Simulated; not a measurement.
# interstitial Si in SiO2: molecular dynamics, part 2 of 3

Purpose: to see whether the interstitial stays in its void or moves on. The start is relaxed first. Runs: 110 steps of 1.5 fs at constant energy, with velocities drawn for 3000 K; 160 steps of 1 fs at constant energy, with velocities drawn for 2100 K. The host cell (P4_2/mnm) has 24 atoms; the extra atom is the last.

DFT PBE, plane waves, PAW, scalar-relativistic, no spin polarisation.

### 6 What the atoms did

One step in 6; energies are changes from step 0; msd is the mean square displacement from the start, the centre of mass held:

```
time (fs)  T (K)  potential energy change (meV/atom)  total energy change (meV/atom)  msd O (Å²)  msd Si (Å²)
      0.0   3000                                 0.0                            0.00       0.000        0.000
      9.0    996                               251.4                            2.73       0.023        0.016
     18.0   1174                               228.0                            1.42       0.040        0.025
     27.0   1422                               197.4                            1.58       0.040        0.026
     36.0   1409                               199.3                            1.79       0.035        0.025
     45.0   1715                               161.0                            1.46       0.032        0.020
     54.0   1436                               195.7                            1.65       0.038        0.018
     63.0   1460                               192.5                            1.46       0.043        0.016
     72.0   1533                               183.6                            1.56       0.037        0.021
     81.0   1207                               224.5                            1.94       0.035        0.022
     90.0   1732                               158.6                            1.27       0.027        0.016
     99.0   1541                               182.8                            1.80       0.031        0.011
    108.0   1502                               187.5                            1.52       0.037        0.012
    117.0   1435                               195.9                            1.66       0.036        0.020
    126.0   1363                               204.7                            1.54       0.037        0.023
    135.0   1561                               180.0                            1.38       0.038        0.020
    144.0   1349                               206.8                            2.01       0.039        0.019
    153.0   1590                               176.5                            1.55       0.036        0.017
    162.0   1671                               166.6                            1.70       0.035        0.017
    165.0   1672                               166.4                            1.56       0.035        0.019
```

time (fs), T (K) and a bar:
```
      0.0       3000 ##############################
      7.5       1329 ######
     15.0        895 
     21.0       1351 #######
     28.5       1414 #######
     36.0       1409 #######
     43.5       1698 ###########
     49.5       1629 ##########
     57.0       1320 ######
     64.5       1514 #########
     72.0       1533 #########
     79.5       1273 #####
     85.5       1303 ######
     93.0       1864 ##############
    100.5       1445 ########
    108.0       1502 #########
    115.5       1479 ########
    121.5       1334 ######
    129.0       1366 #######
    136.5       1625 ##########
    144.0       1349 ######
    150.0       1481 ########
    157.5       1657 ###########
    165.0       1672 ###########
```

Pair distribution over the second half of the run:

```
r (Å)  g O–O  g Si–O  g Si–Si
 0.68   0.00    0.00     0.00
 0.84   0.00    0.00     0.00
 1.00   0.00    0.00     0.00
 1.16   0.00    0.00     0.00
 1.32   0.00    0.00     0.00
 1.48   0.00    0.32     0.00
 1.64   0.00    3.94     0.00
 1.80   0.00    4.32     0.00
 1.96   0.07    1.29     0.23
 2.12   0.64    0.30     0.31
 2.28   2.33    0.19     0.22
 2.44   3.21    0.24     0.87
 2.60   2.64    0.26     1.73
```

First peaks of g(r) that rise above 1 (not always the tallest), and, where a minimum follows, the mean number of second-named atoms round a first-named one up to the next minimum:

```
pair  peak (Å)  height  minimum (Å)  neighbours
Si–O      1.72     5.3         2.36         5.7
```

### 7 Frames from the trajectory

Extended XYZ, with forces in eV/Å:

```xyz
25
Lattice="-4.174 -4.174 0.000 4.174 -4.174 0.000 0.000 0.000 5.333" Properties=species:S:1:pos:R:3:forces:R:3 pbc="T T T" time_fs=42.0 T=1656 dE=4.2064
Si   -0.089   -4.281   -0.045    1.267   -0.502   -0.403
Si    1.964   -2.304    1.120    1.017    3.647    6.946
O     1.293   -3.025   -0.050   -1.015   -1.185   -2.787
O     0.721   -0.745    1.419    0.378   -0.452   -1.109
O    -1.441   -5.442   -0.005    1.165    1.716   -1.308
O     3.336   -3.305    1.203   -1.298   -0.440    0.734
Si   -0.392   -3.654    2.751   -0.010   -1.446   -2.360
Si    1.989   -2.163    3.903   -1.542   -0.469    1.596
O     1.133   -3.051    2.642    3.257    1.712   -0.698
O     0.842   -0.829    3.985   -2.159    1.019    0.874
O    -1.663   -5.487    2.611    1.353   -3.224   -2.403
O     3.344   -3.352    4.185   -0.645    0.415   -2.508
Si    0.073   -0.049   -0.008    0.851    0.880    1.035
Si   -1.874   -2.058    1.317   -3.037    1.095    1.789
O    -2.813   -2.913    0.033    0.809   -2.523    1.272
O     0.773   -5.096    1.022    2.121   -2.261    4.344
O    -1.142   -1.214    0.139   -1.504    0.071   -2.199
O    -0.683   -3.172    1.191    0.464   -1.866   -0.791
Si   -0.079    0.215    2.665    1.038   -0.822    0.388
Si   -1.927   -2.169    4.170   -2.006    4.081   -0.481
O    -2.262   -3.140    2.797    0.986   -0.533   -0.903
O     0.919   -5.202    4.168   -0.497   -0.236   -0.997
O    -1.355   -1.138    2.825    1.320    0.365   -2.691
O    -0.520   -3.027    4.221   -1.262   -1.213    1.746
Si    0.141   -5.715    2.595   -1.051    2.172    0.915
25
Lattice="-4.174 -4.174 0.000 4.174 -4.174 0.000 0.000 0.000 5.333" Properties=species:S:1:pos:R:3:forces:R:3 pbc="T T T" time_fs=82.5 T=1181 dE=5.6936
Si    0.171   -4.253    0.108   -2.346   -0.638   -4.696
Si    1.918   -2.086    1.207    1.934   -1.185    4.863
O     1.261   -2.999    0.033    1.347   -0.015   -1.558
O     0.761   -0.911    1.218   -1.348    2.334    0.184
O    -1.320   -5.621   -0.051    0.464    3.696    1.037
O     3.256   -3.349    1.309    0.729   -0.458   -0.057
Si   -0.364   -3.518    2.668   -0.172   -2.172    1.670
Si    1.849   -2.084    4.114    0.014   -2.031   -2.570
O     1.118   -2.949    2.775   -1.033   -2.128   -1.004
O     0.717   -0.818    3.873   -0.814    1.488    3.316
O    -1.756   -5.710    2.734    7.177    3.671   -3.190
O     3.246   -3.372    4.046   -0.286    0.349   -1.958
Si   -0.075    0.097   -0.093    0.741   -1.146    2.071
Si   -1.890   -2.209    1.163   -2.951    3.230    0.984
O    -2.834   -3.152    0.075    1.485    1.754   -0.422
O     0.819   -5.091    1.221    2.757   -4.155    4.409
O    -1.387   -0.994    0.010    1.001   -4.299   -0.562
O    -0.586   -3.187    1.027   -1.485    0.074    3.831
Si    0.141    0.218    2.591   -1.781    0.403   -0.007
Si   -1.869   -2.059    3.987   -1.007    1.148    0.893
O    -2.111   -3.221    2.631   -2.011   -0.703   -0.510
O     0.875   -5.338    4.375   -0.707    0.422   -4.174
O    -1.068   -1.361    2.574   -1.772    0.881    0.613
O    -0.713   -3.207    4.310    0.835   -0.787   -1.587
Si    0.045   -5.634    2.852   -0.772    0.266   -1.575
25
Lattice="-4.174 -4.174 0.000 4.174 -4.174 0.000 0.000 0.000 5.333" Properties=species:S:1:pos:R:3:forces:R:3 pbc="T T T" time_fs=123.0 T=1334 dE=5.2132
Si    0.042   -4.374    0.009    0.209    1.645   -3.908
Si    1.900   -2.078    1.209   -0.660   -0.739    4.009
O     1.225   -2.884   -0.031   -1.818    0.750   -1.145
O     0.680   -0.694    1.502    0.090    0.093   -1.912
O    -1.481   -5.345    0.069    3.086    0.351   -2.285
O     3.145   -3.323    1.151    1.520   -0.090    2.784
Si   -0.317   -3.743    2.620    1.852    1.853    3.748
Si    1.997   -2.038    4.017   -2.331   -1.862   -0.534
O     1.150   -2.901    2.543   -1.380   -0.701    1.482
O     0.838   -0.764    4.006   -2.644    1.283    0.654
O    -1.696   -5.446    2.631    3.750   -0.273   -0.652
O     3.150   -3.461    4.114    0.498    0.949   -0.749
Si   -0.015   -0.072    0.083   -0.716    1.125    0.060
Si   -1.775   -2.234    1.303   -2.952    4.262   -1.258
O    -3.020   -3.009   -0.060    3.197    2.023    0.617
O     1.011   -5.085    1.022    1.296   -4.034    5.870
O    -0.982   -1.437    0.055   -2.448   -1.206   -0.731
O    -0.722   -3.441    1.108   -0.944    0.150    0.302
Si    0.021    0.404    2.830   -0.046   -3.158   -2.857
Si   -2.049   -2.140    4.092    2.178    0.919    0.673
O    -2.371   -3.115    2.647   -0.764   -1.921   -0.413
O     1.217   -4.909    4.284   -1.596   -2.146   -3.513
O    -1.300   -1.327    2.670    1.284    0.873    0.370
O    -0.788   -3.394    4.160    0.211   -0.383   -0.082
Si    0.246   -5.678    2.596   -0.874    0.235   -0.530
25
Lattice="-4.174 -4.174 0.000 4.174 -4.174 0.000 0.000 0.000 5.333" Properties=species:S:1:pos:R:3:forces:R:3 pbc="T T T" time_fs=165.0 T=1672 dE=4.1600
Si    0.100   -4.326    0.017    0.745    0.638   -0.706
Si    1.994   -2.106    1.252   -2.011   -0.386    0.587
O     1.165   -2.801    0.079   -0.207    0.562   -2.424
O     0.859   -0.524    1.241   -0.037   -2.019    0.990
O    -1.028   -5.589   -0.037   -3.404   -0.447    0.454
O     3.009   -3.464    1.228    2.279    0.051    1.270
Si   -0.455   -3.701    2.659   -0.788   -2.113    0.078
Si    1.895   -2.033    4.089   -1.786   -1.841   -1.747
O     0.868   -2.900    2.803    5.799    2.944   -1.066
O     0.923   -0.628    4.037   -2.252   -0.012   -0.505
O    -1.681   -5.660    2.610    0.634    0.269    1.722
O     3.087   -3.377    4.015    1.031   -0.822   -0.213
Si   -0.028    0.274   -0.061   -1.382   -3.510    0.961
Si   -1.957   -2.065    1.327    0.823    0.289   -1.391
O    -2.850   -2.982   -0.085    1.152    2.971    1.960
O     1.052   -4.977    1.117    1.332   -2.619    2.675
O    -1.152   -1.218    0.106    0.976   -1.674   -2.717
O    -0.771   -3.379    1.095   -0.575    0.035    0.063
Si   -0.054    0.019    2.591   -0.054    1.765    0.158
Si   -1.866   -2.132    4.141    1.773    0.152    0.252
O    -2.144   -3.088    2.702   -1.966   -1.238    0.583
O     1.049   -5.248    4.019   -0.498    1.250    0.450
O    -1.005   -1.400    2.713   -0.155    3.130   -0.387
O    -0.674   -3.421    4.271   -2.258    1.038   -0.500
Si    0.049   -5.812    2.722    0.827    1.587   -0.547
```

Reading of run 1. The temperature starts at 3000 K and averages 1506 K in the second half, where it ranges from 1181 to 1864 K; a mean near half the start is what vibrations about a minimum give, since they share energy equally between motion and strain. The total energy strays from its start by at most 2.74 meV/atom, 1.5 % of the mean kinetic energy, which is good for a step of 1.5 fs. No atom gets farther than 0.44 Å from its start, with the drift of the whole removed, against a typical distance of 1.7 Å between sites at the start. The interstitial Si25 strays up to 0.27 Å from where this run began and ends 0.18 Å from it (the host's drift taken out), so it has kept its site.

### 8 Run 2

160 steps of 1 fs at constant energy, with velocities drawn for 2100 K, starting from the last frame of an earlier run, with new velocities.

File input.yaml:

```yaml
accuracy: low
crystal:
  lattice:
    - [-4.1738, -4.1738, 0.0]
    - [4.1738, -4.1738, 0.0]
    - [0.0, 0.0, 5.3326]
  atoms:
    - { symbol: Si, position: [0.50619863, 0.53022172, 0.00318036] }
    - { symbol: Si, position: [0.01341874, 0.4911946, 0.23478577] }
    - { symbol: O, position: [0.19599014, 0.47507957, 0.01481887] }
    - { symbol: O, position: [-0.04012796, 0.16561563, 0.23280203] }
    - { symbol: O, position: [0.7927616, 0.54640113, -0.00693075] }
    - { symbol: O, position: [0.05447456, 0.77541813, 0.23023196] }
    - { symbol: Si, position: [0.49787591, 0.38885475, 0.49868316] }
    - { symbol: Si, position: [0.01649561, 0.47053935, 0.76672942] }
    - { symbol: O, position: [0.24341657, 0.45136436, 0.52571503] }
    - { symbol: O, position: [-0.0353676, 0.18581484, 0.75709382] }
    - { symbol: O, position: [0.87949244, 0.4766949, 0.48934044] }
    - { symbol: O, position: [0.03478162, 0.77439986, 0.75299427] }
    - { symbol: Si, position: [-0.02953075, -0.03614852, -0.01146254] }
    - { symbol: Si, position: [0.48188933, 0.01295979, 0.24883002] }
    - { symbol: O, position: [0.69866629, 0.01590875, -0.0158433] }
    - { symbol: O, position: [0.47010377, 0.72228076, 0.20952866] }
    - { symbol: O, position: [0.28396372, 0.0078676, 0.01987752] }
    - { symbol: O, position: [0.49716518, 0.31232471, 0.20538878] }
    - { symbol: Si, position: [0.00410095, -0.00874349, 0.48590198] }
    - { symbol: Si, position: [0.47896568, 0.03194692, 0.77645192] }
    - { symbol: O, position: [0.62679999, 0.11313636, 0.50667614] }
    - { symbol: O, position: [0.50298829, 0.75433231, 0.75365308] }
    - { symbol: O, position: [0.28801687, 0.04730576, 0.50877386] }
    - { symbol: O, position: [0.49057575, 0.32914286, 0.80083734] }
    - { symbol: Si, position: [0.69047471, 0.70215168, 0.51044272] }
basis:
  ecutwfc: 420.0
kpoints:
  mp_grid: { grid: [2, 2, 2] }
hamiltonian:
  xc: pbe
  pseudopotentials: { kind: paw, paw: { folder: soft_1 } }
scf:
  occupations: { method: fermi_dirac, width: 0.05 }
  lower_state_search: "off"
md:
  timestep: 1
  n_steps: 160
  ensemble: nve
  temperature: 2100.0
  initial_velocities: maxwell_boltzmann
  seed: 718126
```

On the command line:

```sh
$ dft run input.yaml --threads 1 --pin off --max-ram 3072MiB --backend cpu --events-out ev --progress --plain --runs-dir out
```

What it wrote (excerpt; [...] marks lines left out):

```text
Warning: md: disabling space-group detection — thermal motion breaks the input geometry's symmetry, so no spatial operation reduces the k-mesh or symmetrises the density; time reversal is kept, so that k and −k are solved as one point where they differ and the mesh holds both, and exact [...]
Warning: RAYON_NUM_THREADS=1 ignored (pool sized by the plan → 1); use --threads N
[...]
Pseudopotentials: kind: paw
Pseudopotential: Si, paw, valence charge 4, recommended cutoff 420 eV (normal), <dir>
Pseudopotential: O, paw, valence charge 6, recommended cutoff 420 eV (normal), <dir>
Functional definition: PBE
[...]
md step     6: t =     6.00 fs  T =  1891.2 K  F+E_penalty+E_count = -14804.34352701 eV  E_kin = 5.866905 eV  conserved = -14798.47662224 eV  (4 SCF iters)
[...]
md step     9: t =     9.00 fs  T =  1767.4 K  F+E_penalty+E_count = -14803.95922066 eV  E_kin = 5.482813 eV  conserved = -14798.47640746 eV  (3 SCF iters)
[...]
md step    11: t =    11.00 fs  T =  1717.1 K  F+E_penalty+E_count = -14803.80394840 eV  E_kin = 5.326920 eV  conserved = -14798.47702872 eV  (4 SCF iters)
md step    12: t =    12.00 fs  T =  1697.7 K  F+E_penalty+E_count = -14803.74397674 eV  E_kin = 5.266698 eV  conserved = -14798.47727862 eV  (4 SCF iters)
```

### 9 The log goes on: dynamics from the last frame of the run before

Output, continued (excerpt; [...] marks lines left out):

```text
md step    13: t =    13.00 fs  T =  1680.3 K  F+E_penalty+E_count = -14803.69025538 eV  E_kin = 5.212819 eV  conserved = -14798.47743632 eV  (3 SCF iters)
[...]
md step    28: t =    28.00 fs  T =  1783.1 K  F+E_penalty+E_count = -14804.01418433 eV  E_kin = 5.531471 eV  conserved = -14798.48271344 eV  (4 SCF iters)
[...]
  atom   4  O     -0.69734557     3.02823821     3.55816670
  atom   5  O      4.95196562     2.65233930     1.76082530
  atom   6  O      1.71288888     1.05737510    -2.24429426
  atom   7  Si     0.49616207     3.50977625    -0.84899883
  atom   8  Si    -4.01679630    -2.31047577    -1.38041734
[...]
--- MD trajectory: 160 steps, t = 0.0 → 160.0 fs ---
  final state: T = 1591.5 K   F+E_penalty+E_count = -14803.41460751 eV   E_kin = 4.937329 eV
  conserved energy: peak-to-peak 1.304e-2 eV (5.214e-4 eV/atom) over 160.0 fs
```

It took 14 min on 1 thread of Arm Neoverse V2, shared host; peak memory 0.51 GiB.

### 10 Frames and traces

One step in 12; energies are changes from step 0; msd is the mean square displacement from the start, the centre of mass held:

```
time (fs)  T (K)  potential energy change (meV/atom)  total energy change (meV/atom)  msd O (Å²)  msd Si (Å²)
      0.0   2100                                 0.0                            0.00       0.000        0.000
     12.0   1698                                50.2                            0.25       0.038        0.018
     24.0   1769                                41.2                            0.18       0.087        0.046
     36.0   1323                                96.8                            0.46       0.097        0.074
     48.0   1698                                50.2                            0.27       0.085        0.070
     60.0   1816                                35.6                            0.27       0.065        0.058
     72.0   1625                                59.2                            0.28       0.070        0.049
     84.0   2027                                 9.1                            0.00       0.083        0.049
     96.0   1329                                96.1                            0.43       0.098        0.061
    108.0   2003                                12.2                            0.13       0.104        0.062
    120.0   1498                                75.1                            0.47       0.127        0.068
    132.0   1619                                59.9                            0.28       0.134        0.073
    144.0   1852                                30.9                            0.09       0.108        0.080
    156.0   1531                                70.9                            0.31       0.093        0.083
    160.0   1592                                63.3                            0.25       0.095        0.080
```

time (fs), T (K) and a bar:
```
      0.0       2100 ##############################
      7.0       1843 ####################
     14.0       1664 #############
     21.0       1666 #############
     28.0       1783 ##################
     35.0       1322 
     42.0       1641 ############
     49.0       1704 ###############
     56.0       1822 ###################
     63.0       1827 ####################
     70.0       1708 ###############
     77.0       1574 ##########
     83.0       1970 #########################
     90.0       1791 ##################
     97.0       1316 
    104.0       1726 ################
    111.0       2068 #############################
    118.0       1569 ##########
    125.0       1764 #################
    132.0       1619 ############
    139.0       1593 ###########
    146.0       1839 ####################
    153.0       1572 ##########
    160.0       1592 ###########
```

Pair distribution over the second half of the run:

```
r (Å)  g O–O  g Si–O  g Si–Si
 0.68   0.00    0.00     0.00
 0.84   0.00    0.00     0.00
 1.00   0.00    0.00     0.00
 1.16   0.00    0.00     0.00
 1.32   0.00    0.00     0.00
 1.48   0.00    0.32     0.00
 1.64   0.00    3.95     0.00
 1.80   0.00    4.25     0.00
 1.96   0.05    1.35     0.19
 2.12   0.71    0.29     0.38
 2.28   2.42    0.10     0.18
 2.44   3.15    0.22     0.78
 2.60   2.74    0.40     1.87
```

First peaks of g(r) that rise above 1 (not always the tallest), and, where a minimum follows, the mean number of second-named atoms round a first-named one up to the next minimum:

```
pair  peak (Å)  height  minimum (Å)  neighbours
Si–O      1.72     5.0         2.28         5.5
```

Maxima of the velocity power spectrum (cm⁻¹, relative height; resolution about 420 cm⁻¹): 630 (100).

(Continued in part 3 of 3.)
